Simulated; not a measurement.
Here is a calculation.

The input input.yaml:

```yaml
crystal:
  lattice:
    - [3.386943765, 1.9554528944, 2.7651277179]
    - [-3.386943765, 1.9554528944, 2.7651277179]
    - [0.0, -3.9109057889, 2.7651277179]
  atoms:
    - { symbol: Tl, position: [0.549014, 0.543818, 0.545941] }
    - { symbol: Cs, position: [0.045671, 0.038851, 0.040698] }
    - { symbol: F, position: [0.045948, 0.553066, 0.553065] }
    - { symbol: F, position: [0.553589, 0.048498, 0.553848] }
    - { symbol: F, position: [0.538485, 0.545427, 0.053661] }
hamiltonian:
  xc: pbe
  pseudopotentials: { kind: paw }
kpoints:
  mp_grid: { grid: [6, 6, 6] }
scf:
  occupations: { method: fermi_dirac, width: 0.05 }
output:
  forces: true
  stress: true
  eigenvalues: true
```

Potentials or basis: built-in PAW.

The run is started by

```console
$ dft run input.yaml --threads 2 --pin off --max-ram 5120MiB --backend cpu --events-out ev --progress --plain --runs-dir out
```

Question: Predict the pressure.

Answer: 0.2 GPa.

Question: Estimate the band gap on the k mesh.

Answer: None (metal or under the smearing width).

Question: What does it give for the largest force?

Answer: 0.160 eV/Å.

Forces on the atoms (eV/Å):
```
Tl  -0.100 -0.102  0.073
Cs  -0.002 -0.002  0.026
F    0.045  0.019  0.012
F    0.042 -0.026 -0.054
F    0.015  0.109 -0.058
```

Caveat: the pressure holds a Pulay correction of +0.3 GPa for the finite cutoff; an odd number of electrons without spin polarisation forces a metal; a magnetic or distorted state may lie lower. The run has no spin-orbit coupling, so splittings on Cs, Tl are missing.

The PBE single point behind this (5 atoms in its input) took 28 s (wall time) on 2 threads of Arm Neoverse N1, with a peak memory of 0.52 GiB. The host was shared, so the time is rough. The program was a development build.
